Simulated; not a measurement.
**GaBPH (singlet): inputs that go wrong at a displaced geometry (v2)**

2 inputs are run for GaBPH (singlet) as typed; the log has to tell whether the result can be used and what must change.

Program: an electronic-structure code, Gaussian basis. Level of theory: the settings change from run to run. These are calculated values, not measurements.

20 further runs of the same task are left out: 1 for a known fault of the program, 7 that didn't finish, 12 set aside as unsound or not needed.

## (1) The system

The geometry is a PBE0/def2-TZVP stationary point (not a proven minimum) with its atoms shifted at random (size 0.100 Å). No spin-orbit coupling is included. The filled d shell of Ga may be among the frozen orbitals whatever the setting's name suggests; the logs give the count.

4 atoms, charge 0, spin multiplicity 1.

Atoms are counted from 1 here; the program's logs count them from 0.

Bond lengths: B1–P2 1.902 Å, P2–Ga3 2.481 Å, P2–H4 1.291 Å. Angles: B1–P2–Ga3 102.2°, B1–P2–H4 82.2°, Ga3–P2–H4 90.1°.

## (2) Try 1

Contents of in.yaml:

```yaml
crystal:
  periodic: [false, false, false]
  atoms:
    - {symbol: B, position_ang: [0.111364, -1.155810, 2.254588]}
    - {symbol: P, position_ang: [0.003379, 0.544017, 1.408015]}
    - {symbol: Ga, position_ang: [-0.000522, -0.066804, -0.996403]}
    - {symbol: H, position_ang: [-1.262213, 0.300558, 1.474620]}
basis:
  gaussian: {orbitals: def2-TZVPP}
correlation: {method: fci, electrons: all, diis_vectors: 1}
```

The run is started by

```sh
> dft run in.yaml --threads 1 --pin off --events-out ev --progress --plain --max-ram 2393MiB
```

Standard output:

```text
Error: "diis_vectors" apply only to coupled cluster; leave them out
```

Run time: 0.03 s. Hardware: 1 thread of Arm Neoverse V1, shared host.

What is wrong: The run was refused. It says: «"diis_vectors" apply only to coupled cluster».

## (3) Try 2

Contents of in.yaml:

```yaml
crystal:
  periodic: [false, false, false]
  atoms:
    - {symbol: B, position_ang: [0.111364, -1.155810, 2.254588]}
    - {symbol: P, position_ang: [0.003379, 0.544017, 1.408015]}
    - {symbol: Ga, position_ang: [-0.000522, -0.066804, -0.996403]}
    - {symbol: H, position_ang: [-1.262213, 0.300558, 1.474620]}
basis:
  gaussian: {orbitals: STO-3G, point_charges: [{charge: 1.00, position_ang: [3.775, 0.079, -0.238]}]}
correlation: {method: fic_mrcisd_q, electrons: all, active_space: {window: {electrons: 2, orbitals: 2}, states: [{multiplicity: 1, irrep: T2g, weights: [1]}]}}
```

The command is unchanged.

Standard output:

```text
Functional definition: HF
  name "HF"
  cite "Fock, Z. Phys. 61, 126 (1930) doi:10.1007/BF01340294"
  parent pbe
  exchange = exact_x
  correlation = 0
490 factors; integrals over basis functions are off by at most 3.4e-8 eV
mean field evaluation 1: about -61564.4827 eV, gradient 1.2e1 eV
mean field evaluation 2: about -61564.5093 eV, gradient 1.2e1 eV
mean field evaluation 4: about -61565.3637 eV, gradient 2.0e0 eV
mean field evaluation 8: about -61565.4594 eV, gradient 3.0e-1 eV
mean field evaluation 16: about -61566.1732 eV, gradient 8.8e-2 eV
mean field evaluation 32: about -61566.1697 eV, gradient 5.4e-1 eV
mean field evaluation 64: about -61565.6858 eV, gradient 5.1e0 eV
mean field evaluation 96: about -61565.4213 eV, gradient 9.9e-1 eV
mean field evaluation 128: about -61565.5624 eV, gradient 8.1e0 eV
mean field evaluation 160: about -61565.4302 eV, gradient 8.4e-2 eV
mean field -61566.17298453 eV, -2262.5151261307 hartree, gradient 2.2e-6 eV, S^2 0.000000; 13 other end points of the search recorded, 0 dependent functions left out; unrestricted orbitals would lower it
reference -61566.17298453 eV, -2262.5151261307 hartree; 26, 26 occupied and 7, 7 virtual orbitals, 490 factors
Error: the irrep T2g is not accepted for these orbitals, which take A, or 1 to 1
```

Wall time 1.5 s (1 thread of Arm Neoverse V1, shared host).

What is wrong: The run stopped with an error. The symmetry label isn't in the molecule's group. Cure: name an irrep that the log lists.

## (4) Summary

```
try                 level                ended                                             cause    time
  1        FCI/def2-TZVPP              refused      "diis_vectors" apply only to coupled cluster  0.03 s
  2  MRCISD+Q(2,2)/STO-3G  stopped by an error  the symmetry label isn't in the molecule's group   1.5 s
```

1 refused, 1 stopped by an error.
